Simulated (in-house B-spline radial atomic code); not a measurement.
# Mt⁴⁺: a fraction of an electron removed from 6d, part 2 of 2

Aim: the energy of Mt⁴⁺ as a fraction of an electron is removed from 6d, to see how far it bends away from a straight line.

Calculated with an in-house B-spline radial atomic code; scalar-relativistic (X2C) r2SCAN, spin-polarised. Aim: the energy of Mt⁴⁺ as a fraction of an electron is removed from 6d, to see how far it bends away from a straight line. The steps go on from the part before.

## Step 9: 0.64 electron removed from 6d

Input settings:

```ini
Z = 109
electrons = 104.36
configuration = [Rn] 5f14 6d4.36
hamiltonian = x2c
method = r2scan
spin_polarised = True
nucleus = fermi
rms_radius = 6.019619753085271
mass_number = 277
atomic_mass = 277.153525
speed_of_light = 137.035999084
```

Main fields:

```text
status: converged
scf [iteration, energy, orbital gradient]:
  - [1, -43678.9463597, 0.284]
  - [2, -43678.9720622, 0.0025]
  - [3, -43678.9720833, 0.00108]
  - [4, -43678.9720863, 0.000523]
  - [5, -43678.9720872, 4.51e-05]
  - [6, -43678.9720872, 1.51e-05]
  - [7, -43678.9720872, 2.45e-06]
  - [8, -43678.9720872, 1.43e-06]
  - [9, -43678.9720872, 9.71e-08]
energy [hartree]: {"total": -43678.9720872, "kinetic": 60561.1966365, "nuclear": -119185.208858, "coulomb": 15620.8861828, "xc": -675.846048371}
orbitals [hartree, bohr; first row names the columns]:
  - ["name", "occ", "eps", "<r>"]
  - ["1s up", 1.0, -6526.4203, 0.0092897]
  - ["1s down", 1.0, -6526.4212, 0.0092897]
  - ["2s up", 1.0, -1312.5945, 0.042107]
  - ["2s down", 1.0, -1312.5848, 0.042107]
  - ["2p up", 3.0, -1021.6744, 0.041885]
  - ["2p down", 3.0, -1021.6659, 0.041885]
  - ["3s up", 1.0, -351.12341, 0.11193]
  - ["3s down", 1.0, -351.1224, 0.11193]
  - ["3p up", 3.0, -272.73963, 0.11979]
  - ["3p down", 3.0, -272.73832, 0.11979]
  - ["3d up", 5.0, -215.86865, 0.11188]
  - ["3d down", 5.0, -215.86333, 0.11188]
  - ["4s up", 1.0, -100.30705, 0.24063]
  - ["4s down", 1.0, -100.30145, 0.24064]
  - ["4p up", 3.0, -74.703612, 0.26563]
  - ["4p down", 3.0, -74.699897, 0.26563]
  - ["4d up", 5.0, -53.285477, 0.27686]
  - ["4d down", 5.0, -53.280115, 0.27685]
  - ["5s up", 1.0, -26.621706, 0.481]
  - ["5s down", 1.0, -26.603202, 0.48109]
  - ["5p up", 3.0, -18.180161, 0.54798]
  - ["5p down", 3.0, -18.165259, 0.54821]
  - ["4f up", 7.0, -33.958929, 0.26436]
  - ["4f down", 7.0, -33.953121, 0.26434]
  - ["5d up", 5.0, -10.56513, 0.62615]
  - ["5d down", 5.0, -10.553455, 0.62606]
  - ["6s up", 1.0, -6.114495, 1.0067]
  - ["6s down", 1.0, -6.060216, 0.99688]
  - ["6p up", 3.0, -3.9143809, 1.2361]
  - ["6p down", 3.0, -3.7943883, 1.2164]
  - ["5f up", 7.0, -3.8195783, 0.77592]
  - ["5f down", 7.0, -3.7934447, 0.76946]
  - ["6d up", 4.36, -2.0556655, 1.6569]
sum_r [bohr^k]: {"-1": 1182.609, "1": 48.87471, "2": 45.44206}
energy_minus_base [hartree]: 1.222018
```

Wall time 0.37 s (1 thread, shared host).

## Step 10: 0.77 electron removed from 6d

The settings differ from step 9 so:

```diff
@@ -1,4 +1,4 @@
 Z = 109
-electrons = 104.36
-configuration = [Rn] 5f14 6d4.36
+electrons = 104.23
+configuration = [Rn] 5f14 6d4.23
 hamiltonian = x2c
```

Main fields:

```text
status: converged
scf [iteration, energy, orbital gradient]:
  - [1, -43678.6752551, 0.284]
  - [2, -43678.7009194, 0.0025]
  - [3, -43678.7009402, 0.00107]
  - [4, -43678.7009431, 0.000523]
  - [5, -43678.700944, 4.45e-05]
  - [6, -43678.700944, 1.48e-05]
  - [7, -43678.700944, 2.4e-06]
  - [8, -43678.700944, 1.4e-06]
  - [9, -43678.700944, 9.34e-08]
energy [hartree]: {"total": -43678.700944, "kinetic": 60560.9503365, "nuclear": -119177.303499, "coulomb": 15613.4183542, "xc": -675.766135907}
orbitals [hartree, bohr; first row names the columns]:
  - ["name", "occ", "eps", "<r>"]
  - ["1s up", 1.0, -6526.4931, 0.0092897]
  - ["1s down", 1.0, -6526.4939, 0.0092897]
  - ["2s up", 1.0, -1312.6673, 0.042107]
  - ["2s down", 1.0, -1312.6579, 0.042107]
  - ["2p up", 3.0, -1021.7472, 0.041885]
  - ["2p down", 3.0, -1021.739, 0.041885]
  - ["3s up", 1.0, -351.1959, 0.11193]
  - ["3s down", 1.0, -351.19491, 0.11193]
  - ["3p up", 3.0, -272.81209, 0.11979]
  - ["3p down", 3.0, -272.81081, 0.11979]
  - ["3d up", 5.0, -215.94112, 0.11188]
  - ["3d down", 5.0, -215.9359, 0.11188]
  - ["4s up", 1.0, -100.37923, 0.24063]
  - ["4s down", 1.0, -100.37373, 0.24064]
  - ["4p up", 3.0, -74.775772, 0.26563]
  - ["4p down", 3.0, -74.772129, 0.26563]
  - ["4d up", 5.0, -53.357608, 0.27686]
  - ["4d down", 5.0, -53.352348, 0.27685]
  - ["5s up", 1.0, -26.693327, 0.481]
  - ["5s down", 1.0, -26.675178, 0.48109]
  - ["5p up", 3.0, -18.251721, 0.54798]
  - ["5p down", 3.0, -18.237109, 0.54821]
  - ["4f up", 7.0, -34.031038, 0.26436]
  - ["4f down", 7.0, -34.025341, 0.26434]
  - ["5d up", 5.0, -10.636632, 0.62614]
  - ["5d down", 5.0, -10.625179, 0.62605]
  - ["6s up", 1.0, -6.1843941, 1.0063]
  - ["6s down", 1.0, -6.1311298, 0.99667]
  - ["6p up", 3.0, -3.981385, 1.2346]
  - ["6p down", 3.0, -3.8636999, 1.2154]
  - ["5f up", 7.0, -3.8904718, 0.7756]
  - ["5f down", 7.0, -3.8648226, 0.76929]
  - ["6d up", 4.23, -2.1158252, 1.6502]
sum_r [bohr^k]: {"-1": 1182.536, "1": 48.61941, "2": 44.89754}
energy_minus_base [hartree]: 1.49316119
```

Wall time 0.37 s (1 thread, shared host).

## Step 11: 0.94 electron removed from 6d

The settings differ from step 10 so:

```diff
@@ -1,4 +1,4 @@
 Z = 109
-electrons = 104.23
-configuration = [Rn] 5f14 6d4.23
+electrons = 104.06
+configuration = [Rn] 5f14 6d4.06
 hamiltonian = x2c
```

Main fields:

```text
status: converged
scf [iteration, energy, orbital gradient]:
  - [1, -43678.3088935, 0.284]
  - [2, -43678.3345081, 0.0025]
  - [3, -43678.3345286, 0.00107]
  - [4, -43678.3345314, 0.000523]
  - [5, -43678.3345322, 4.37e-05]
  - [6, -43678.3345322, 1.43e-05]
  - [7, -43678.3345322, 2.32e-06]
  - [8, -43678.3345322, 1.35e-06]
  - [9, -43678.3345322, 8.86e-08]
energy [hartree]: {"total": -43678.3345322, "kinetic": 60560.6172074, "nuclear": -119166.873769, "coulomb": 15603.5830393, "xc": -675.661010456}
orbitals [hartree, bohr; first row names the columns]:
  - ["name", "occ", "eps", "<r>"]
  - ["1s up", 1.0, -6526.589, 0.0092897]
  - ["1s down", 1.0, -6526.5899, 0.0092897]
  - ["2s up", 1.0, -1312.7634, 0.042107]
  - ["2s down", 1.0, -1312.7542, 0.042107]
  - ["2p up", 3.0, -1021.8433, 0.041885]
  - ["2p down", 3.0, -1021.8353, 0.041885]
  - ["3s up", 1.0, -351.29152, 0.11193]
  - ["3s down", 1.0, -351.29056, 0.11193]
  - ["3p up", 3.0, -272.90767, 0.11979]
  - ["3p down", 3.0, -272.90642, 0.11979]
  - ["3d up", 5.0, -216.03671, 0.11188]
  - ["3d down", 5.0, -216.03163, 0.11188]
  - ["4s up", 1.0, -100.47442, 0.24063]
  - ["4s down", 1.0, -100.46907, 0.24064]
  - ["4p up", 3.0, -74.870949, 0.26563]
  - ["4p down", 3.0, -74.867402, 0.26563]
  - ["4d up", 5.0, -53.452744, 0.27686]
  - ["4d down", 5.0, -53.447623, 0.27685]
  - ["5s up", 1.0, -26.787764, 0.481]
  - ["5s down", 1.0, -26.770097, 0.48109]
  - ["5p up", 3.0, -18.346075, 0.54798]
  - ["5p down", 3.0, -18.331854, 0.5482]
  - ["4f up", 7.0, -34.126144, 0.26435]
  - ["4f down", 7.0, -34.120598, 0.26434]
  - ["5d up", 5.0, -10.730902, 0.62612]
  - ["5d down", 5.0, -10.719752, 0.62603]
  - ["6s up", 1.0, -6.2764782, 1.0057]
  - ["6s down", 1.0, -6.2245887, 0.99639]
  - ["6p up", 3.0, -4.0695785, 1.2326]
  - ["6p down", 3.0, -3.9550055, 1.2141]
  - ["5f up", 7.0, -3.9839147, 0.77518]
  - ["5f down", 7.0, -3.9589221, 0.76905]
  - ["6d up", 4.06, -2.1949937, 1.6417]
sum_r [bohr^k]: {"-1": 1182.441, "1": 48.28856, "2": 44.19886}
energy_minus_base [hartree]: 1.85957295
```

Wall time 0.37 s (1 thread, shared host).

## Step 12: 1 electron removed from 6d

The settings differ from step 11 so:

```diff
@@ -1,4 +1,4 @@
 Z = 109
-electrons = 104.06
-configuration = [Rn] 5f14 6d4.06
+electrons = 104.0
+configuration = [Rn] 5f14 6d4
 hamiltonian = x2c
```

Main fields:

```text
status: converged
scf [iteration, energy, orbital gradient]:
  - [1, -43678.1763697, 0.284]
  - [2, -43678.2019667, 0.0025]
  - [3, -43678.2019871, 0.00107]
  - [4, -43678.2019899, 0.000523]
  - [5, -43678.2019907, 4.35e-05]
  - [6, -43678.2019907, 1.41e-05]
  - [7, -43678.2019907, 2.29e-06]
  - [8, -43678.2019907, 1.33e-06]
  - [9, -43678.2019907, 8.68e-08]
energy [hartree]: {"total": -43678.2019907, "kinetic": 60560.496628, "nuclear": -119163.168068, "coulomb": 15600.0931958, "xc": -675.623746998}
orbitals [hartree, bohr; first row names the columns]:
  - ["name", "occ", "eps", "<r>"]
  - ["1s up", 1.0, -6526.6231, 0.0092897]
  - ["1s down", 1.0, -6526.624, 0.0092897]
  - ["2s up", 1.0, -1312.7975, 0.042107]
  - ["2s down", 1.0, -1312.7884, 0.042107]
  - ["2p up", 3.0, -1021.8775, 0.041885]
  - ["2p down", 3.0, -1021.8695, 0.041885]
  - ["3s up", 1.0, -351.32549, 0.11193]
  - ["3s down", 1.0, -351.32454, 0.11193]
  - ["3p up", 3.0, -272.94163, 0.11979]
  - ["3p down", 3.0, -272.94039, 0.11979]
  - ["3d up", 5.0, -216.07067, 0.11188]
  - ["3d down", 5.0, -216.06564, 0.11188]
  - ["4s up", 1.0, -100.50824, 0.24063]
  - ["4s down", 1.0, -100.50294, 0.24064]
  - ["4p up", 3.0, -74.904758, 0.26563]
  - ["4p down", 3.0, -74.901246, 0.26563]
  - ["4d up", 5.0, -53.486538, 0.27686]
  - ["4d down", 5.0, -53.481467, 0.27685]
  - ["5s up", 1.0, -26.821303, 0.481]
  - ["5s down", 1.0, -26.803811, 0.48108]
  - ["5p up", 3.0, -18.379583, 0.54798]
  - ["5p down", 3.0, -18.365505, 0.5482]
  - ["4f up", 7.0, -34.159928, 0.26435]
  - ["4f down", 7.0, -34.154436, 0.26434]
  - ["5d up", 5.0, -10.764378, 0.62612]
  - ["5d down", 5.0, -10.753339, 0.62603]
  - ["6s up", 1.0, -6.309159, 1.0055]
  - ["6s down", 1.0, -6.2577677, 0.99629]
  - ["6p up", 3.0, -4.1008575, 1.2319]
  - ["6p down", 3.0, -3.987409, 1.2136]
  - ["5f up", 7.0, -4.017091, 0.77503]
  - ["5f down", 7.0, -3.9923365, 0.76897]
  - ["6d up", 4.0, -2.2230673, 1.6387]
sum_r [bohr^k]: {"-1": 1182.407, "1": 48.17259, "2": 43.95576}
energy_minus_base [hartree]: 1.99211446
```

Wall time 0.36 s (1 thread, shared host).

## Step 13: Results

What follows sums up all 2 parts.

| fraction | energy change (eV) | less the straight line (eV) | level 6d up (eV) | sum of <r²> (bohr²) |
| --- | --- | --- | --- | --- |
| 0 | 0.0000 | 0.0000 | -48.017 | 48.264 |
| 0.02 | 0.9628 | -0.1214 | -48.261 | 48.172 |
| 0.2 | 9.8479 | -0.9937 | -50.467 | 47.356 |
| 0.29 | 14.4398 | -1.2805 | -51.577 | 46.955 |
| 0.39 | 19.6594 | -1.4818 | -52.815 | 46.515 |
| 0.5 | 25.5444 | -1.5597 | -54.185 | 46.039 |
| 0.54 | 27.7217 | -1.5507 | -54.685 | 45.867 |
| 0.64 | 33.2528 | -1.4404 | -55.938 | 45.442 |
| 0.77 | 40.6310 | -1.1093 | -57.575 | 44.898 |
| 0.94 | 50.6016 | -0.3541 | -59.729 | 44.199 |
| 1 | 54.2082 | 0.0000 | -60.493 | 43.956 |

What this shows: From fraction 0 to 1 the energy changes by 54.208 eV. It sags under the straight line by up to 1.56 eV (at 0.5); exact theory is straight between whole electron numbers, so this convex bend is an error (delocalisation) that favours fractional charges. Slater's transition state, the slope from the orbital energy at fraction 0.5 (Janak's theorem), gives 54.185 eV for the whole step. The tabulated ionisation energy is 50 ± 1.9 eV (tabulated theoretical; NIST Atomic Spectra Database), so the whole step is off by +4.21 eV, and minus the highest level at fraction 0 (48.017 eV) by -1.98 eV. Spin-orbit coupling is left out.
